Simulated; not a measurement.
# Sn2Ru: relaxation and properties, part 3 of 3

Aim: for Sn2Ru, find the equilibrium cell, see whether it has a gap, which orbitals make up the states near it and how charge is shared and compare with the cell as listed.

DFT PBEsol, scalar-relativistic, plane waves, PAW. The steps go on from the part before.

**4. Static run: bands, density of states and charges**

Contents of input.yaml:

```yaml
crystal:
  lattice:
    - [-3.1777799671, 3.1777799671, 2.8557717195]
    - [3.1777799671, -3.1777799671, 2.8557717195]
    - [3.1777799671, 3.1777799671, -2.8557717195]
  atoms:
    - { symbol: Sn, position: [0.6626927837, 0.1626927837, 0.8253855675] }
    - { symbol: Sn, position: [0.1626927837, 0.3373072163, 0.5] }
    - { symbol: Sn, position: [0.3373072163, 0.8373072163, 0.1746144325] }
    - { symbol: Sn, position: [0.8373072163, 0.6626927837, 0.5] }
    - { symbol: Ru, position: [0.25, 0.25, 0.0] }
    - { symbol: Ru, position: [0.75, 0.75, 0.0] }
basis:
  ecutwfc: 420
kpoints:
  mp_grid: { grid: [8, 8, 8] }
  band_path:
    path:
      - [[0.0, 0.0, 0.0], [0.0, 0.0, 0.5], [-0.5, 0.5, 0.5], [0.0, 0.0, 0.0], [0.4519014, 0.4519014, -0.4519014]]
      - [[-0.4519014, 0.5480986, 0.4519014], [-0.5, 0.5, 0.5]]
      - [[0.0, 0.0, 0.5], [0.25, 0.25, 0.25], [0.0, 0.5, 0.0], [0.0, 0.0, 0.0]]
    npoints: 14
hamiltonian:
  xc: pbesol
scf:
  occupations: { method: gaussian, width: 0.1 }
  n_extra_bands: 15
output:
  forces: true
  stress: true
  eigenvalues: true
  populations: true
  dos: { projected: true, de: 0.02, nscf_kmesh: { grid: [12, 12, 12] } }
  bader: true
  write_density: true
  write_potential: true
  elf: true
  volumetric_format: npy
```

The run is started by

```
> dft run input.yaml --threads 1 --pin off --max-ram 2560MiB --backend cpu --events-out ev --progress --plain --runs-dir out
```

Log:

```text
Warning: RAYON_NUM_THREADS=1 ignored (pool sized by the plan → 1); use --threads N
scf.n_extra_bands = 15 over 44 filled bands (N_el = 88.0): the run solves 59 bands
Engine: dft, aarch64-unknown-linux-gnu
Pseudopotentials: kind: paw
Pseudopotential: Sn, paw, valence charge 14, recommended cutoff 420 eV (normal), Sn.paw
Pseudopotential: Ru, paw, valence charge 16, recommended cutoff 420 eV (normal), Ru.paw
Functional definition: PBEsol
  exchange = pbesol_x
  correlation = pbesol_c
Crystal: 6 atoms, lattice volume = 115.354 Å³
Basis set: ecut = 420 eV, 2249 PW (Γ), exchange–correlation on 72×72×72 points (8 copies of the dense FFT grid, shifted against one another)
Bands: 59, of which v1, the nominal top of the filled ones, is band 44 counted from 1 (43 counted from 0)
Symmetry: 16 space group operations
Space group: I4/mcm (ITA 140), of the structure as read, at distance tolerance 4.9e-5 Å
k-points: 59 of 512
Non-local potential: Sn, projectors of the file, l = 0: 2, l = 1: 2, l = 2: 2, l = 3: 2
Non-local potential: Ru, projectors of the file, l = 0: 3, l = 1: 2, l = 2: 2, l = 3: 1
PAW form: soft (Blöchl's): semilocal exchange-correlation on the pseudo side does not see the compensation charge
PAW frozen core: Sn, regenerated for the run's functional, and the local potential with it (the file was generated under x = pbe(κ = 0.804, μ = 0.2195149727645171), c = pbe(β = 0.06672455060314922))
PAW frozen core: Ru, regenerated for the run's functional, and the local potential with it (the file was generated under x = pbe(κ = 0.804, μ = 0.2195149727645171), c = pbe(β = 0.06672455060314922))
PAW one-centre angular grid: Sn, 590 points (default); XC on 64 Gauss nodes
PAW one-centre angular grid: Ru, 590 points (default); XC on 64 Gauss nodes
Initial density: superposition of atomic densities (neutral atoms: chi_scale 0, normalization atom), corrected by the library's trained network
Initial wavefunctions: pseudopotential atomic-orbital guess
Functional: x = pbesol(κ = 0.804, μ = 0.12345679012345678), c = pbesol(β = 0.046)
SCF iter   1: F=—  HF=-35433.178306 eV  |F-HF|=—  |Δ(HF+E_count)|=         —  Δρ=6.56e-3  dr2=2.52e-2  ethr=1.77e-3  ⟨swp⟩=5.8  Hψ=13981  notcnv=0  defer=192
preconditioner: auto → Kerker (q_TF=auto, 2.608 Å⁻¹)  [metal: Δε(μ)=0.027 eV  Ē_g=18.598 eV  σ=0.100 eV  W_gap=0.15  n_scr=42 (ndim 8)  ℏωp=29.3 eV  f_vac=0.000  D(μ)=3.85/eV (n_scr^D=18)]
SCF iter   2: F=—  HF=-35433.173671 eV  |F-HF|=—  |Δ(HF+E_count)|=   4.64e-3  Δρ=3.31e-3  dr2=6.55e-3  ethr=2.86e-5  ⟨swp⟩=2.3  Hψ=6440  notcnv=0  defer=206
SCF iter   3: F=—  HF=-35433.172806 eV  |F-HF|=—  |Δ(HF+E_count)|=   8.65e-4  Δρ=4.86e-4  dr2=1.29e-4  ethr=7.45e-6  ⟨swp⟩=3.0  Hψ=5725  notcnv=0  defer=206
SCF iter   4: F=—  HF=-35433.172821 eV  |F-HF|=—  |Δ(HF+E_count)|=   1.50e-5  Δρ=1.22e-4  dr2=1.59e-5  ethr=1.47e-7  ⟨swp⟩=1.0  Hψ=3003  notcnv=0  defer=206
SCF iter   5: F=—  HF=-35433.172820 eV  |F-HF|=—  |Δ(HF+E_count)|=   1.40e-6  Δρ=2.87e-5  dr2=1.10e-6  ethr=1.80e-8  ⟨swp⟩=2.0  Hψ=3447  notcnv=0  defer=206
SCF iter   6: F=-35433.172819 eV  HF=-35433.172819 eV  |F-HF|=3.54e-8  |Δ(HF+E_count)|=   2.24e-7  Δρ=5.59e-6  dr2=5.77e-8  ethr=1.14e-10  ⟨swp⟩=16.5  Hψ=26974  notcnv=0
SCF 1 converged in 6 iterations: F = -35433.172819 eV  dr2 = 5.77e-8
NSCF: frozen V_eff on 115 k-points
NSCF: frozen V_eff on 163 k-points
SCF converged after 6 iterations
Free energy (F): -35433.172819 eV
Harris-Foulkes:  -35433.172819 eV  (|F-HF|=3.54e-8)
Internal energy: -35433.153634 eV  (E = F + TS)
E sigma→0 (E₀):  -35433.163227 eV
Entropy (-TS):   -0.019185 eV (-3.197 meV/atom)
Fermi energy:    15.846513 eV
--- Per-component energies (eV) ---
  E_band       = -362.909757
  E_kinetic    = 1792.030234
  E_local      = -5988.609284  (includes V_loc(G=0)·N_el)
  E_nonlocal   = 575.397577
  E_hartree    = 3004.684308
  E_xc         = -1898.273399
  E_vxc        = -869.046496  (∫ρ·V_xc dr)
  E_paw        = -23071.247808  (= ΣΔE_a)
  E_vpaw       = -1882.033610  (= ΣTr[D̂ρ^β])
  E_aug_tail   = -0.000410  (compensation charges beyond the density's cutoff)
  E_ewald      = -9848.780803
  E_core_change = 1.645951  (= ΣΔE_core)
  E_smearing   = -0.019185  (= −TS)
  E_closure    = 0.000000  (closes the sum)
  Σ components = -35433.172819   (vs F -35433.172819, Δ=0.00e0)
--- Forces (eV/Å), atoms counted from 1 ---
  atom   1  Sn    -0.00000446    -0.00000446     0.00000000
  atom   2  Sn     0.00000446    -0.00000446     0.00000000
  atom   3  Sn     0.00000446     0.00000446     0.00000000
  atom   4  Sn    -0.00000446     0.00000446     0.00000000
  atom   5  Ru    -0.00000000     0.00000000     0.00000000
  atom   6  Ru     0.00000000    -0.00000000     0.00000000
  max |Σ_I F_I| component: 1.39e-17 eV/Å
--- Stress (GPa, compression-positive) ---
        0.000260      -0.000000       0.000000
       -0.000000       0.000260       0.000000
        0.000000       0.000000       0.003195
  P = ⅓ Tr σ = 0.0012 GPa (0.012 kbar)
--- Band table (eV; the first three rows and the last of 59) ---
  k-point 0: bands = ["-56.1045", "-56.0761", "-26.3910", "-26.1633", "-26.1633", "-26.1297", "-26.1297", "-26.0719", "-5.4763", "-5.4427", "-5.4084", "-5.4035", "-5.3943", "-5.3943", "-5.3575", "-5.3374", "-5.3374", "-5.3004", "-5.2984", "-5.2838", "-5.2838", "-5.2708", "-5.2659", "-5.2203", "-5.2203", "-5.2051", "-5.2051", "-5.1821", "4.2226", "9.2451", "9.7061", "9.7061", "12.2232", "12.2586", "12.7789", "12.7789", "12.7824", "13.3751", "13.8883", "13.8883", "14.2518", "14.7123", "14.8414", "15.2266", "15.6204", "15.6204", "17.3472", "17.3472", "17.5184", "17.8725", "20.6575", "21.4698", "21.4698", "22.3052", "22.9987", "23.6889", "26.8865", "26.8865", "27.6776"]
  k-point 1: bands = ["-56.1045", "-56.0761", "-26.3911", "-26.1637", "-26.1632", "-26.1297", "-26.1296", "-26.0720", "-5.4814", "-5.4519", "-5.4157", "-5.3980", "-5.3931", "-5.3895", "-5.3413", "-5.3384", "-5.3352", "-5.3022", "-5.3016", "-5.2901", "-5.2878", "-5.2616", "-5.2606", "-5.2232", "-5.2215", "-5.2108", "-5.2050", "-5.1757", "4.3507", "9.0495", "9.4798", "9.7869", "11.8420", "12.5713", "12.6081", "12.6961", "12.9148", "13.2635", "13.6418", "13.9169", "13.9170", "14.8324", "15.2828", "15.5665", "15.5854", "15.9523", "17.2871", "17.7477", "17.7948", "18.1173", "20.7324", "20.7909", "20.9106", "22.4006", "23.4382", "24.1678", "25.9109", "26.5151", "27.1631"]
  k-point 2: bands = ["-56.1045", "-56.0761", "-26.3915", "-26.1647", "-26.1630", "-26.1297", "-26.1296", "-26.0721", "-5.4939", "-5.4587", "-5.4297", "-5.3891", "-5.3831", "-5.3831", "-5.3408", "-5.3393", "-5.3315", "-5.3026", "-5.2993", "-5.2948", "-5.2882", "-5.2554", "-5.2410", "-5.2332", "-5.2324", "-5.2187", "-5.1940", "-5.1686", "4.7314", "8.3673", "9.0296", "10.0125", "11.7036", "12.3744", "12.5076", "12.5231", "12.9778", "13.2412", "13.4130", "13.9910", "14.1522", "14.8533", "15.2964", "15.4432", "15.6100", "17.1128", "17.3664", "18.4506", "18.5274", "19.1399", "19.9328", "20.3689", "21.0271", "22.5102", "22.8318", "23.4993", "25.9027", "26.6270", "26.7552"]
  k-point 58: bands = ["-56.1043", "-56.0761", "-26.3928", "-26.1657", "-26.1657", "-26.1295", "-26.1295", "-26.0725", "-5.4927", "-5.4912", "-5.4499", "-5.4175", "-5.3590", "-5.3590", "-5.3458", "-5.3458", "-5.3088", "-5.3088", "-5.3087", "-5.2998", "-5.2612", "-5.2393", "-5.2211", "-5.2211", "-5.2210", "-5.2101", "-5.1948", "-5.1948", "7.5495", "7.8902", "7.8902", "8.3954", "10.0456", "10.0507", "11.8714", "11.8714", "13.0037", "13.3304", "13.9081", "14.7012", "15.1855", "15.3133", "15.3133", "15.7243", "17.5081", "17.6368", "18.9492", "18.9492", "19.7700", "19.7700", "20.3972", "22.2096", "22.2096", "22.4181", "22.5205", "24.8097", "25.8815", "25.8815", "26.0561"]
--- Löwdin populations: 6 sites ---
  site symbol       q [e]
     0     Sn     13.8729
     1     Sn     13.8729
     2     Sn     13.8729
     3     Sn     13.8729
     4     Ru     16.1149
     5     Ru     16.1149
  spilling = 0.003169 (of n_electrons = 88.000000)
--- Bader charges: 6 sites ---
  site symbol  charge [e]  shift [e]
     0     Sn      0.3439     0.0001
     1     Sn      0.3439     0.0001
     2     Sn      0.3439     0.0001
     3     Sn      0.3439     0.0001
     4     Ru     -0.6878     0.0002
     5     Ru     -0.6877     0.0002
  estimated error of the sums over rays = 7.9e-4 e
```

Wall time 2.4 min (1 thread of Arm Neoverse V1, shared host); peak memory 0.8 GiB.

Site by site:

| atom | Löwdin electrons | Bader charge (e) | Bader volume (Å³) |
| --- | --- | --- | --- |
| Sn1 | 13.87 | +0.34 | 19.7 |
| Sn2 | 13.87 | +0.34 | 19.7 |
| Sn3 | 13.87 | +0.34 | 19.7 |
| Sn4 | 13.87 | +0.34 | 19.7 |
| Ru5 | 16.11 | -0.69 | 18.2 |
| Ru6 | 16.11 | -0.69 | 18.2 |

The Löwdin counts miss 0.28 of the 88 electrons, which the atomic orbitals do not span, so they are no charges.

bands.tsv at the labelled points (eV, zero at the Fermi level; the bands nearest the Fermi level):

```tsv
point	band 41	band 42	band 43	band 44	band 45	band 46	band 47	band 48
Γ	-1.59	-1.13	-1.00	-0.62	-0.23	-0.23	1.50	1.50
X	-1.18	-0.99	-0.95	-0.57	-0.22	2.21	2.23	2.50
M	-0.66	-0.53	-0.53	-0.12	1.66	1.79	3.10	3.10
Γ	-1.59	-1.13	-1.00	-0.62	-0.23	-0.23	1.50	1.50
Z	-0.62	-0.58	-0.58	0.02	1.47	1.73	2.62	2.62
Z0	-0.62	-0.58	-0.58	0.02	1.47	1.73	2.62	2.62
M	-0.66	-0.53	-0.53	-0.12	1.66	1.79	3.10	3.10
X	-1.18	-0.99	-0.95	-0.57	-0.22	2.21	2.23	2.50
P	-1.58	-1.58	-0.50	-0.50	2.07	2.07	2.58	2.58
N	-0.93	-0.93	-0.28	-0.28	1.00	1.00	2.40	2.40
Γ	-1.59	-1.13	-1.00	-0.62	-0.23	-0.23	1.50	1.50
```

States per cell in windows of 1 eV, from dos.tsv and pdos.tsv (zero at the Fermi level):

| from | to | total | Sn 5s | Sn 5p | Ru 4d |
| --- | --- | --- | --- | --- | --- |
| -8 | -7 | 2.17 | 1.28 | 0.52 | 0.27 |
| -7 | -6 | 2.05 | 1.22 | 0.31 | 0.44 |
| -6 | -5 | 0.61 | 0.19 | 0.24 | 0.14 |
| -5 | -4 | 2.39 | 0.19 | 1.26 | 0.77 |
| -4 | -3 | 4.77 | 0.30 | 1.85 | 2.39 |
| -3 | -2 | 6.37 | 0.18 | 1.82 | 4.23 |
| -2 | -1 | 4.59 | 0.16 | 1.23 | 3.09 |
| -1 | 0 | 5.52 | 0.23 | 1.32 | 3.80 |
| 0 | 1 | 2.61 | 0.26 | 0.94 | 1.27 |
| 1 | 2 | 2.22 | 0.44 | 0.83 | 0.85 |
| 2 | 3 | 3.24 | 0.61 | 1.47 | 0.91 |
| 3 | 4 | 2.94 | 0.36 | 1.72 | 0.48 |
| 4 | 5 | 3.38 | 0.25 | 2.17 | 0.35 |
| 5 | 6 | 3.60 | 0.11 | 2.34 | 0.32 |

Below -8 eV lie 60 or so more states.

The maps below are laid out on this run's own conventional cell (a, b, c = 6.356, 6.356, 5.712 Å).

Density in a lattice plane of the grid's cell (edges 6.36 and 6.36 Å, at 0.000 of the third edge), which holds Sn.

Ten even steps from ' ' (0.11 e/Å³) to '@' (14.81 e/Å³):
```
                              ....              
                            ..==++--..          
                            --%%@@**::          
                            ::**%%++::          
    ..::::..                ..::::..            
    ::**%%++::                                  
    --%%@@**::                                  
    ..==++--..                                  
      ....                                      
                                                
                                        ....    
                                    ..--++==..  
                                    ::**@@%%--  
                                    ::++%%**::  
              ..::::..                ..::::..  
            ::++%%**::                          
            ::**@@%%--                          
            ..--++==..                          
                ....                            
                                                
```
Columns run along the first of these edges and rows up along the second, over one cell in 24 and 20 even steps from the bottom left corner. Atoms in the plane (fractional): Sn at (0.16, 0.66), Sn at (0.34, 0.16), Sn at (0.84, 0.34), Sn at (0.66, 0.84).

ELF in the same plane.

Ten even steps from '0' (0.00) to '9' (0.64):
```
444455444578754334455544
455554332356542001345654
565544322235541000144555
554444432234441000244445
443212443334443212443334
441000244445554444432234
541000144555565544322235
542001345654455554332356
754334455544444455444578
986544455544444555444568
787544455444444555443345
565323345555445654310024
553222344556555544100014
443223444445554444200014
443334421234443334421234
554444200014443223444445
555544100014553222344556
445654310024565323345555
444555443345787544455444
444555444568986544455544
```
Columns run along the first of these edges and rows up along the second, over one cell in 24 and 20 even steps from the bottom left corner. Atoms in the plane (fractional): Sn at (0.16, 0.66), Sn at (0.34, 0.16), Sn at (0.84, 0.34), Sn at (0.66, 0.84).

Both are smooth fields of the valence electrons: close to the nuclei they are not physical.

The highest ELF values outside the cores: 0.64 on the Sn–Sn line, 1.5 Å from Sn.

**5. The cell as listed, for comparison**

Contents of input.yaml:

```yaml
crystal:
  lattice:
    - [-3.1945, 3.1945, 2.8465]
    - [3.1945, -3.1945, 2.8465]
    - [3.1945, 3.1945, -2.8465]
  atoms:
    - { symbol: Sn, position: [0.665, 0.165, 0.83] }
    - { symbol: Sn, position: [0.165, 0.335, 0.5] }
    - { symbol: Sn, position: [0.335, 0.835, 0.17] }
    - { symbol: Sn, position: [0.835, 0.665, 0.5] }
    - { symbol: Ru, position: [0.25, 0.25, 0.0] }
    - { symbol: Ru, position: [0.75, 0.75, 0.0] }
basis:
  ecutwfc: 420
kpoints:
  mp_grid: { grid: [8, 8, 8] }
hamiltonian:
  xc: pbesol
scf:
  occupations: { method: gaussian, width: 0.1 }
output:
  forces: true
  stress: true
  eigenvalues: true
  populations: true
```

The run is started by

```
> dft run input.yaml --threads 1 --pin off --max-ram 2560MiB --backend cpu --events-out ev --progress --plain --runs-dir out
```

Log (excerpt; [...] marks lines left out):

```text
Warning: RAYON_NUM_THREADS=1 ignored (pool sized by the plan → 1); use --threads N
[...]
[... 4 set-up lines as earlier in the session ...]
[...]
Crystal: 6 atoms, lattice volume = 116.192 Å³
[...]
--- Stress (GPa, compression-positive) ---
       -1.259532       0.000000       0.000000
        0.000000      -1.259532      -0.000000
        0.000000       0.000000       0.299974
  P = ⅓ Tr σ = -0.7397 GPa (-7.397 kbar)
--- Band table (eV; the first three rows and the last of 59) ---
[...]
--- Löwdin populations: 6 sites ---
  site symbol       q [e]
     0     Sn     13.8735
     1     Sn     13.8735
     2     Sn     13.8735
     3     Sn     13.8735
     4     Ru     16.1135
     5     Ru     16.1135
  spilling = 0.003169 (of n_electrons = 88.000000)
```

Wall time 28 s (1 thread of Arm Neoverse V1, shared host); peak memory 0.52 GiB.

By site:

| atom | Löwdin electrons |
| --- | --- |
| Sn1 | 13.87 |
| Sn2 | 13.87 |
| Sn3 | 13.87 |
| Sn4 | 13.87 |
| Ru5 | 16.11 |
| Ru6 | 16.11 |

The Löwdin counts miss 0.28 of the 88 electrons, which the atomic orbitals do not span, so they are no charges.

**6. The listed cell with its atoms relaxed**

input.yaml, as its differences from that of step 5:

```diff
@@ -24,2 +24,5 @@
   eigenvalues: true
-  populations: true
+relax:
+  adjacent_minimum: "off"
+  f_tol: 0.01
+  max_steps: 40
```

The run is started by

```
> dft run input.yaml --threads 1 --pin off --max-ram 2560MiB --backend cpu --events-out ev --progress --plain --runs-dir out
```

Log (excerpt; [...] marks lines left out):

```text
[...]
relax step   4: F+E_penalty+E_count = -35433.16776989 eV  Δ(F+E_penalty+E_count) = -5.251e-5 eV  max|allowed force component| = 1.619e-4 eV/Å  Δτ_max = 0.0016 Å  (6 SCF iters, accepted)
SCF converged after 6 iterations
Free energy (F): -35433.167770 eV
[...]
E sigma→0 (E₀):  -35433.157590 eV
Entropy (-TS):   -0.020359 eV (-3.393 meV/atom)
Fermi energy:    15.704856 eV
[...]
  atoms:
    - { symbol: Sn, position: [0.6626280924572898, 0.16262809245728976, 0.8252561849145794] }
    - { symbol: Sn, position: [0.16262809245728968, 0.3373719075427104, 0.5000000000000001] }
    - { symbol: Sn, position: [0.3373719075427103, 0.8373719075427103, 0.1747438150854206] }
    - { symbol: Sn, position: [0.8373719075427105, 0.6626280924572898, 0.5000000000000001] }
    - { symbol: Ru, position: [0.25, 0.25, -1.866680841656057e-19] }
    - { symbol: Ru, position: [0.7500000000000001, 0.7500000000000001, -1.866680841656057e-19] }
```

Run time: 91 s. Hardware: 1 thread of Arm Neoverse V1, shared host; peak memory 0.53 GiB.

**7. Outcome**

The summary covers parts 1 to 3. Changes of volume or cell count from the first structure of part 1.

```
                                                               quantity                                                                      value
                                            relaxed cell (conventional)  a = 6.356 Å, b = 6.356 Å, c = 5.712 Å, α = 90.00°, β = 90.00°, γ = 90.00°
                                                   space group (0.01 Å)                                                           I4/mcm (No. 140)
                                                                 volume                                                              19.23 Å³/atom
formation energy (elements from runs with the same settings, not shown)                                                              -0.17 eV/atom
                                                                    gap                                                               none (metal)
                                              states at the Fermi level                                                       4.00 per eV per cell
                                                          Bader charges                                                       Sn +0.34, Ru -0.69 e
                                                            listed cell            2.4 meV/atom above the relaxed cell, -0.7 GPa, gap none (metal)
                                             listed cell, atoms relaxed            0.9 meV/atom above the relaxed cell, -1.0 GPa, gap none (metal)
```

In words: Relaxation lowered the volume by 0.7 %. The start is a reported cell, which holds thermal expansion that this zero-temperature run lacks. Bands cross the Fermi level: a metal at this level of theory. Of the projected weight within 0.25 eV of the Fermi level, the largest part is Ru 4d (63 %) and Sn 5p (28 %). Bader charges reach 0.7 e, so charge transfer in this metal is moderate. 
